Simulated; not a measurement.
# CH7F2NSi2: single points with varied inputs, part 2 of 2

Gaussian basis; the settings change from run to run. Earlier steps stand in the parts before.

### Step 9. B97M-V/6-31G

This run has density fitting with def2-universal-jkfit.

Input file in.yaml:

```yaml
crystal:
  periodic: [false, false, false]
  atoms:
    - {symbol: C, position_ang: [-0.544271, -1.754905, 1.285397]}
    - {symbol: Si, position_ang: [0.604601, -0.698045, 0.292527]}
    - {symbol: F, position_ang: [1.531969, -1.686713, -0.563971]}
    - {symbol: N, position_ang: [-0.253887, 0.365200, -0.749707]}
    - {symbol: Si, position_ang: [0.100736, 1.998151, -1.111330]}
    - {symbol: F, position_ang: [-0.751646, 3.004011, -0.203371]}
    - {symbol: H, position_ang: [-1.167464, -1.139312, 1.938012]}
    - {symbol: H, position_ang: [-1.202050, -2.336102, 0.633111]}
    - {symbol: H, position_ang: [0.015379, -2.458628, 1.905631]}
    - {symbol: H, position_ang: [1.513799, 0.138883, 1.107978]}
    - {symbol: H, position_ang: [-1.078531, -0.015848, -1.194642]}
    - {symbol: H, position_ang: [-0.274832, 2.300101, -2.510553]}
    - {symbol: H, position_ang: [1.526499, 2.248507, -0.814182]}
basis:
  gaussian: {orbitals: 6-31G, fitting: {mean_field: def2-universal-jkfit}}
hamiltonian: {xc: {name: B97M-V}}
output: {forces: true}
```

Started as:

```
> dft run in.yaml --threads 2 --pin off --events-out ev --progress --plain --max-ram 32768MiB --backend cpu
```

Log, cut to the lines that bear on the results:

```text
Functional definition: B97M-V
  name "B97M-V"
  cite "Mardirossian & Head-Gordon, J. Chem. Phys. 142, 074111 (2015) doi:10.1063/1.4907719"
  cite "Becke, J. Chem. Phys. 107, 8554 (1997) doi:10.1063/1.475007"
  cite "Vydrov & Van Voorhis, J. Chem. Phys. 133, 244103 (2010) doi:10.1063/1.3521275"
  # Of w^i u^j: cxij and so on, Table III.
[...]
  gx(w, u) = cx00 + cx01*u + cx02*u^2 + (cx10 + cx11*u)*w
  gss(w, u) = css00 + css02*u^2 + css10*w + (css32*w^3 + css42*w^4)*u^2
  gos(w, u) = cos00 + cos01*u + cos03*u^3 + cos10*w + cos32*w^3*u^2
[...]
      + integral(e_c_pw_mod_opposite_spin*gos(b97_w_opposite, b97_u_opposite)) + vv10(b, c)
688 factors; integrals over basis functions are off by at most 7.3e-2 eV
[...]
mean field -23823.43213447 eV, -875.4949828393 hartree, gradient 3.9e-5 eV, S^2 0.000000; 0 other end points of the search recorded, 0 dependent functions left out
[...]
Atom 3 at    -0.253887     0.365200    -0.749707 Å, force    -0.958267    -0.485675    -0.467195 eV/Å
Atom 4 at     0.100736     1.998151    -1.111330 Å, force     1.881581    -0.836356    -1.913046 eV/Å
Atom 5 at    -0.751646     3.004011    -0.203371 Å, force    -1.814834     2.157428     1.911856 eV/Å
Atom 6 at    -1.167464    -1.139312     1.938012 Å, force     0.014970    -0.058828    -0.020322 eV/Å
Atom 7 at    -1.202050    -2.336102     0.633111 Å, force     0.005302    -0.004432     0.065355 eV/Å
Atom 8 at     0.015379    -2.458628     1.905631 Å, force    -0.081346     0.013635    -0.018467 eV/Å
Atom 9 at     1.513799     0.138883     1.107978 Å, force     0.140200     0.206863     0.129768 eV/Å
Atom 10 at    -1.078531    -0.015848    -1.194642 Å, force     0.011433    -0.025788    -0.006338 eV/Å
Atom 11 at    -0.274832     2.300101    -2.510553 Å, force    -0.074715     0.024787    -0.288419 eV/Å
Atom 12 at     1.526499     2.248507    -0.814182 Å, force     0.267077    -0.031344     0.042539 eV/Å
Dipole moment:    -0.296551    -0.235030     0.021274 e Å
```

It took 5.5 s on 2 threads of AMD EPYC 7R13, shared host; peak memory 0.6 GiB.

Largest force 3.406 eV/Å, dipole 1.82 D.

### Step 10. PBE0/aug-pcseg-2

Changes to in.yaml since step 9:

```diff
@@ -17,4 +17,4 @@
 basis:
-  gaussian: {orbitals: 6-31G, fitting: {mean_field: def2-universal-jkfit}}
-hamiltonian: {xc: {name: B97M-V}}
+  gaussian: {orbitals: aug-pcseg-2}
+hamiltonian: {xc: {name: PBE0}}
 output: {forces: true}
```

Started as:

```
> dft run in.yaml --threads 2 --pin off --events-out ev --progress --plain --max-ram 32768MiB --backend cuda --devices 0, --max-vram 18GiB
```

Log, cut to the lines that bear on the results:

```text
Functional definition: PBE0
  name "PBE0"
  cite "Adamo & Barone, J. Chem. Phys. 110, 6158 (1999) doi:10.1063/1.478522"
  cite "Perdew, Burke & Ernzerhof, Phys. Rev. Lett. 77, 3865 (1996) doi:10.1103/PhysRevLett.77.3865"
  parent pbe
[...]
1897 factors; their error is unknown
[...]
mean field -23825.22451946 eV, -875.5608517730 hartree, gradient 2.5e-5 eV, S^2 0.000000; 0 other end points of the search recorded, 0 dependent functions left out
[...]
reference -23825.22457926 eV, -875.5608539706 hartree; 33, 33 occupied and 412, 412 virtual orbitals, 1897 factors
Total energy: -23825.22457926 eV, -875.5608539706 hartree
Atom 0 at    -0.544271    -1.754905     1.285397 Å, force    -0.020503    -0.028967     0.025009 eV/Å
Atom 1 at     0.604601    -0.698045     0.292527 Å, force    -0.000801     0.000918     0.004801 eV/Å
[...]
Atom 3 at    -0.253887     0.365200    -0.749707 Å, force    -0.030549    -0.004832    -0.021876 eV/Å
Atom 4 at     0.100736     1.998151    -1.111330 Å, force    -0.000220    -0.000465    -0.013941 eV/Å
Atom 5 at    -0.751646     3.004011    -0.203371 Å, force     0.003971     0.000201    -0.002172 eV/Å
Atom 6 at    -1.167464    -1.139312     1.938012 Å, force     0.015674    -0.022059    -0.014512 eV/Å
Atom 7 at    -1.202050    -2.336102     0.633111 Å, force     0.016398     0.016122     0.020574 eV/Å
Atom 8 at     0.015379    -2.458628     1.905631 Å, force    -0.017219     0.017527    -0.015110 eV/Å
Atom 9 at     1.513799     0.138883     1.107978 Å, force     0.001412    -0.002680    -0.002636 eV/Å
Atom 10 at    -1.078531    -0.015848    -1.194642 Å, force     0.027530     0.015218     0.012983 eV/Å
Atom 11 at    -0.274832     2.300101    -2.510553 Å, force     0.002849     0.003678     0.007845 eV/Å
Atom 12 at     1.526499     2.248507    -0.814182 Å, force    -0.004123     0.003374    -0.000345 eV/Å
Dipole moment:    -0.261408    -0.215937     0.021728 e Å
```

Run time: 7 s. Hardware: 1 × H100 (card shared with other runs) with 2 threads of AMD EPYC 7R13, shared host; peak host memory 1 GiB.

Largest force 0.043 eV/Å, dipole 1.63 D.

### Step 11. The runs in one table

| level | charge | multiplicity | geometry | functions | energy (eV) | time |
| --- | --- | --- | --- | --- | --- | --- |
| wB97M-V/pcseg-2 | 0 | 1 | scaled | 286 | -23870.970 | 4.8 s |
| SPW92/def2-SVPD | 0 | 1 | relaxed | 190 | -23703.893 | 2.5 s |
| wPBEh/def2-SVPD | 0 | 1 | relaxed | 190 | -23811.429 | 11 s |
| BHLYP/def2-TZVP | 0 | 1 | relaxed, point charge | 240 | -23836.642 | 8.5 s |
| B3LYP5/aug-cc-pVDZ | 0 | 1 | relaxed | 209 | -23830.282 | 11 s |
| B2PLYP/def2-TZVPP | 0 | 3 | relaxed | 306 | -23821.241 | 26 s |
| B97M-V/ANO-RCC-VTZP | 0 | 1 | relaxed | 286 | -23873.016 | 11 s |
| B97M-V/6-31G | 0 | 1 | relaxed | 76 | -23823.432 | 5.5 s |
| PBE0/aug-pcseg-2 | 0 | 1 | relaxed | 445 | -23825.225 | 7 s |

### Step 12. Summary of results

The summary covers parts 1 to 2.

| quantity | value |
| --- | --- |
| runs | 9 |
| quickest | SPW92/def2-SVPD, 2.5 s |
| slowest | B2PLYP/def2-TZVPP, 26 s |
| spread of total energies, same state and geometry | 169.1 eV |
| dipole, same state and geometry | 1.57 to 1.88 D |

What this shows: Run time spans a factor of 10, from SPW92/def2-SVPD to B2PLYP/def2-TZVPP. The jobs differ in tasks and options as well as level. The totals spread over 169 eV; they can't be compared across methods or bases. Some of these runs are scalar-relativistic and others not, which shifts the totals of all-electron atoms past neon by eV; core potentials, where a basis has them, take the core out of the total altogether. At the PBE0-D4/def2-TZVP geometry and in the same state, runs without warnings or point charges leave forces up to 3.41 eV/Å (B97M-V/6-31G). At that geometry and state the dipole changes by 19 % between the lowest and highest value.
